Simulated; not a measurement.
**WSe2: levels of theory**

The task, for WSe2: compare levels of theory.

Program: an electronic-structure code. Level of theory: DFT PBE, spin-orbit coupling, plane waves, PAW, and further levels as typed in the inputs. These are calculated values, not measurements.

**What was measured.**

“Time-resolved XUV ARPES with tunable 24–33 eV laser pulses at 30 meV resolution”, 2019, pmc:6684652 reports, for a bulk crystal of WSe2: band gap 1.3 eV (indirect).

The results are compared with them further down.

## (1) The system as given

It takes space group P6_3/mmc (No. 194, hexagonal). The conventional cell has a = 3.282 Å, b = 3.282 Å, c = 12.960 Å, α = 90.00°, β = 90.00°, γ = 120.00°. W (site symmetry -6m2) is surrounded by 6 Se at 2.53 Å. Se (site symmetry 3m) is surrounded by 3 W at 2.53 Å.

Structure file:

```
W Se
1.0
     3.28200    0.00000    0.00000
    -1.64100    2.84230    0.00000
     0.00000    0.00000   12.96000
W Se
2 4
Direct
  0.33333 0.66667 0.25000
  0.66667 0.33333 0.75000
  0.33333 0.66667 0.62110
  0.66667 0.33333 0.37890
  0.66667 0.33333 0.12110
  0.33333 0.66667 0.87890
```

## (2) Single point: WSe2

Input file input.yaml:

```yaml
crystal:
  lattice:
    - [3.282, 0.0, 0.0]
    - [-1.641, 2.84229538, 0.0]
    - [0.0, 0.0, 12.96]
  atoms:
    - { symbol: W, position: [0.33333333, 0.66666667, 0.25] }
    - { symbol: W, position: [0.66666667, 0.33333333, 0.75] }
    - { symbol: Se, position: [0.33333333, 0.66666667, 0.6211] }
    - { symbol: Se, position: [0.66666667, 0.33333333, 0.3789] }
    - { symbol: Se, position: [0.66666667, 0.33333333, 0.1211] }
    - { symbol: Se, position: [0.33333333, 0.66666667, 0.8789] }
scf:
  occupations: { method: gaussian, width: 0.03 }
output:
  eigenstates:
    kpoints:
      - [0, 0, 0]
      - [0.01, 0.01, 0]
      - [0.02, 0.02, 0]
      - [0.03, 0.03, 0]
      - [0.04, 0.04, 0]
      - [0.06, 0.06, 0]
      - [0.09, 0.09, 0]
      - [0.13, 0.13, 0]
      - [0.17, 0.17, 0]
      - [0.21, 0.21, 0]
      - [0.25, 0.25, 0]
      - [0.28, 0.28, 0]
      - [0.3133333, 0.3133333, 0.0]
      - [0.32, 0.32, 0.0]
      - [0.3266667, 0.3266667, 0.0]
      - [0.3333333, 0.3333333, 0.0]
      - [0.34, 0.34, 0.0]
      - [0.3466667, 0.3466667, 0.0]
      - [0.3533333, 0.3533333, 0.0]
      - [0.5, 0, 0]
      - [0.48, 0.02, 0]
      - [0.46, 0.04, 0]
      - [0, 0, 0.5]
      - [0.3333333, 0.3333333, 0.5]
hamiltonian:
  xc: pbe
kpoints:
  mp_grid: { grid: [9, 9, 3] }
magnetization:
  noncollinear: true
  spin_orbit: true
```

The run is started by

```bash
$ dft run input.yaml --threads 4 --pin off --max-ram 12288MiB --backend cpu --events-out ev --progress --plain --runs-dir out
```

Standard output (excerpt; [...] marks lines left out):

```text
Warning: RAYON_NUM_THREADS=4 ignored (pool sized by the plan → 4); use --threads N
[...]
Pseudopotentials: kind: paw_fr
Pseudopotential: W, paw_fr, valence charge 14, recommended cutoff 420 eV (normal), W.paw#standard-fr
Pseudopotential: Se, paw_fr, valence charge 16, recommended cutoff 420 eV (normal), Se.paw#standard-fr
Functional definition: PBE
[...]
non-collinear run that drives no moment, with spin-orbit: no starting moment large enough to seed its density (crystal.atoms[].spin), no starting occupations that ask for one, no magnetisation constraint and no magnetic field, so the semilocal B_xc is pinned to zero
Crystal: 6 atoms, lattice volume = 120.896 Å³
Basis set: ecut = 420 eV, 2395 PW (Γ)
Bands: 112, of which v1, the nominal top of the filled ones, is band 92 counted from 1 (91 counted from 0)
Symmetry: 24 space group operations + 24 with time reversal
Magnetic group: BNS 194.264 (UNI 1494), of the structure as read, at distance tolerance 4.9e-5 Å
k-points: 24 of 243
Projection manifold: j_resolved (fully-relativistic pseudo-atomic orbitals)
[...]
SCF iter   1: F=—  HF=-42700.055562 eV  |F-HF|=—  |Δ(HF+E_count)|=         —  Δρ=3.59e-2  dr2=5.71e0  dr2_m=0.00e0 (ungated)  ethr=3.10e-3  |M|=0.00e0 ∫|m|=0.00e0 μB  |m|>n=0.0e0 m-floor=0.0e0 τ_xc=0.0e0  β_m=0.30  ⟨swp⟩=6.2  Hψ=6027  notcnv=0  defer=38
[...]
spin=Noncollinear: Resta preconditioning applied to the charge; magnetization (m_x, m_y, m_z) channels mix plain (no charge-response kernel on spin).
[...]
SCF iter   9: F=-42699.048518 eV  HF=-42699.048518 eV  |F-HF|=2.89e-8  |Δ(HF+E_count)|=   2.23e-6  Δρ=4.46e-6  dr2=2.00e-8  dr2_m=0.00e0 (ungated)  ethr=1.09e-10  |M|=0.00e0 ∫|m|=0.00e0 μB  |m|>n=0.0e0 m-floor=0.0e0 τ_xc=0.0e0  ⟨swp⟩=10.3  Hψ=5623  notcnv=0
[...]
NSCF: frozen V_eff on 24 k-points
SCF converged after 9 iterations
Magnetization: |M| = 0.0000 μB,  M = (+0.0000, +0.0000, +0.0000) μB
Absolute magnetization: 0.0000 μB (∫|m|)
  site 0: m = (+0.0000, +0.0000, +0.0000) μB, |m| = 0.0000 μB  (R = 1.04 Å)
  site 1: m = (+0.0000, +0.0000, +0.0000) μB, |m| = 0.0000 μB  (R = 1.04 Å)
  site 2: m = (+0.0000, +0.0000, +0.0000) μB, |m| = 0.0000 μB  (R = 1.04 Å)
  site 3: m = (+0.0000, +0.0000, +0.0000) μB, |m| = 0.0000 μB  (R = 1.04 Å)
  site 4: m = (+0.0000, +0.0000, +0.0000) μB, |m| = 0.0000 μB  (R = 1.04 Å)
  site 5: m = (+0.0000, +0.0000, +0.0000) μB, |m| = 0.0000 μB  (R = 1.04 Å)
Free energy (F): -42699.048518 eV
[...]
E sigma→0 (E₀):  -42699.048518 eV
Fermi energy:    13.622454 eV
[...]
--- Band table (eV; the first three rows and the last of 24) ---
[...]
```

Run time: 38 s. Hardware: 4 threads of Intel Xeon Platinum 8259CL at 2.50GHz (Skylake/Cascade Lake), shared host; peak memory 1.4 GiB.

## (3) Single point: LDA with spin-orbit coupling

input.yaml: that of step 2 with these lines changed.

```diff
@@ -42,3 +42,3 @@
 hamiltonian:
-  xc: pbe
+  xc: lda
 kpoints:
```

The run is started by

```bash
$ dft run input.yaml --threads 4 --pin off --max-ram 12288MiB --backend cpu --events-out ev --progress --plain --runs-dir out
```

Standard output (excerpt; [...] marks lines left out):

```text
Warning: RAYON_NUM_THREADS=4 ignored (pool sized by the plan → 4); use --threads N
[...]
[... 3 set-up lines as earlier in the session ...]
Functional definition: SPW92
[...]
non-collinear run that drives no moment, with spin-orbit: no starting moment large enough to seed its density (crystal.atoms[].spin), no starting occupations that ask for one, no magnetisation constraint and no magnetic field, so the semilocal B_xc is pinned to zero
Crystal: 6 atoms, lattice volume = 120.896 Å³
Basis set: ecut = 420 eV, 2395 PW (Γ)
Bands: 112, of which v1, the nominal top of the filled ones, is band 92 counted from 1 (91 counted from 0)
[... 1 set-up line as earlier in the session ...]
[...]
SCF iter   9: F=-41844.205294 eV  HF=-41844.205294 eV  |F-HF|=3.64e-10  |Δ(HF+E_count)|=   2.24e-7  Δρ=2.37e-6  dr2=5.46e-9  dr2_m=0.00e0 (ungated)  ethr=1.09e-10  |M|=0.00e0 ∫|m|=0.00e0 μB  |m|>n=0.0e0 m-floor=0.0e0 τ_xc=0.0e0  ⟨swp⟩=10.3  Hψ=5094  notcnv=0
[...]
NSCF: frozen V_eff on 24 k-points
SCF converged after 9 iterations
Magnetization: |M| = 0.0000 μB,  M = (+0.0000, +0.0000, +0.0000) μB
Absolute magnetization: 0.0000 μB (∫|m|)
  site 0: m = (+0.0000, +0.0000, +0.0000) μB, |m| = 0.0000 μB  (R = 1.04 Å)
  site 1: m = (+0.0000, +0.0000, +0.0000) μB, |m| = 0.0000 μB  (R = 1.04 Å)
  site 2: m = (+0.0000, +0.0000, +0.0000) μB, |m| = 0.0000 μB  (R = 1.04 Å)
  site 3: m = (+0.0000, +0.0000, +0.0000) μB, |m| = 0.0000 μB  (R = 1.04 Å)
  site 4: m = (+0.0000, +0.0000, +0.0000) μB, |m| = 0.0000 μB  (R = 1.04 Å)
  site 5: m = (+0.0000, +0.0000, +0.0000) μB, |m| = 0.0000 μB  (R = 1.04 Å)
Free energy (F): -41844.205294 eV
[...]
E sigma→0 (E₀):  -41844.205294 eV
Fermi energy:    13.261597 eV
[...]
--- Band table (eV; the first three rows and the last of 24) ---
[...]
```

Run time: 37 s. Hardware: 4 threads of Intel Xeon Platinum 8259CL at 2.50GHz (Skylake/Cascade Lake), shared host; peak memory 1.3 GiB.

## (4) Single point: r2SCAN with spin-orbit coupling

input.yaml: that of step 3 with these lines changed.

```diff
@@ -42,3 +42,3 @@
 hamiltonian:
-  xc: lda
+  xc: r2scan
 kpoints:
```

The run is started by

```bash
$ dft run input.yaml --threads 4 --pin off --max-ram 12288MiB --backend cpu --events-out ev --progress --plain --runs-dir out
```

Standard output (excerpt; [...] marks lines left out):

```text
Warning: RAYON_NUM_THREADS=4 ignored (pool sized by the plan → 4); use --threads N
[...]
[... 1 set-up line as earlier in the session ...]
Pseudopotential: W, paw_fr, valence charge 14, recommended cutoff 500 eV (meta_gga), W.paw#standard-fr
Pseudopotential: Se, paw_fr, valence charge 16, recommended cutoff 500 eV (meta_gga), Se.paw#standard-fr
Functional definition: r2SCAN
[...]
non-collinear run that drives no moment, with spin-orbit: no starting moment large enough to seed its density (crystal.atoms[].spin), no starting occupations that ask for one, no magnetisation constraint and no magnetic field, so the semilocal B_xc is pinned to zero
Crystal: 6 atoms, lattice volume = 120.896 Å³
Basis set: ecut = 500 eV, 3029 PW (Γ), exchange–correlation on 96×96×384 points (64 copies of the dense FFT grid, shifted against one another)
[...]
SCF iter   9: F=-42649.068472 eV  HF=-42649.068472 eV  |F-HF|=8.98e-9  |Δ(HF+E_count)|=   3.29e-7  Δρ=3.21e-6  dr2=1.32e-8  dr2_τ=2.27e-10  dr2_m=0.00e0 (ungated)  ethr=1.09e-10  |M|=0.00e0 ∫|m|=0.00e0 μB  |m|>n=0.0e0 m-floor=0.0e0 τ_xc=0.0e0  ⟨swp⟩=10.4  Hψ=4932  notcnv=0
[...]
NSCF: frozen V_eff on 24 k-points
SCF converged after 9 iterations
Magnetization: |M| = 0.0000 μB,  M = (+0.0000, +0.0000, +0.0000) μB
Absolute magnetization: 0.0000 μB (∫|m|)
  site 0: m = (+0.0000, +0.0000, +0.0000) μB, |m| = 0.0000 μB  (R = 1.04 Å)
  site 1: m = (+0.0000, +0.0000, +0.0000) μB, |m| = 0.0000 μB  (R = 1.04 Å)
  site 2: m = (+0.0000, +0.0000, +0.0000) μB, |m| = 0.0000 μB  (R = 1.04 Å)
  site 3: m = (+0.0000, +0.0000, +0.0000) μB, |m| = 0.0000 μB  (R = 1.04 Å)
  site 4: m = (+0.0000, +0.0000, +0.0000) μB, |m| = 0.0000 μB  (R = 1.04 Å)
  site 5: m = (+0.0000, +0.0000, +0.0000) μB, |m| = 0.0000 μB  (R = 1.04 Å)
Free energy (F): -42649.068472 eV
[...]
E sigma→0 (E₀):  -42649.068472 eV
Fermi energy:    13.515009 eV
[...]
--- Band table (eV; the first three rows and the last of 24) ---
[...]
```

Wall time 63 s (4 threads of Intel Xeon Platinum 8259CL at 2.50GHz (Skylake/Cascade Lake), shared host); peak memory 1.8 GiB.

## (5) Summary of results

```
step                            level  volume (Å³/atom)  pressure (GPa)  energy (eV)  gap on the mesh (eV)  gap less the measured one (eV)  time
   2     PBE with spin-orbit coupling             20.15             n/a   -42699.049                  1.00                           -0.30  38 s
   3     LDA with spin-orbit coupling             20.15             n/a   -41844.205                  0.95                           -0.35  37 s
   4  r2SCAN with spin-orbit coupling             20.15             n/a   -42649.068                  1.12                           -0.18  63 s
```

Totals of different systems or levels have different zeros; only balanced differences at one level mean anything.

In words: The gap on the mesh runs from 0.95 eV with LDA with spin-orbit coupling to 1.12 eV with r2SCAN with spin-orbit coupling. The measured gap used in the table is 1.3 eV (indirect; “Time-resolved XUV ARPES with tunable 24–33 eV laser pulses at 30 meV resolution”, 2019, pmc:6684652); excitons, temperature and zero-point motion are not in these runs.

These are semilocal Kohn-Sham gaps, which aren't the measured quantity. Such gaps usually fall short of the measured ones.
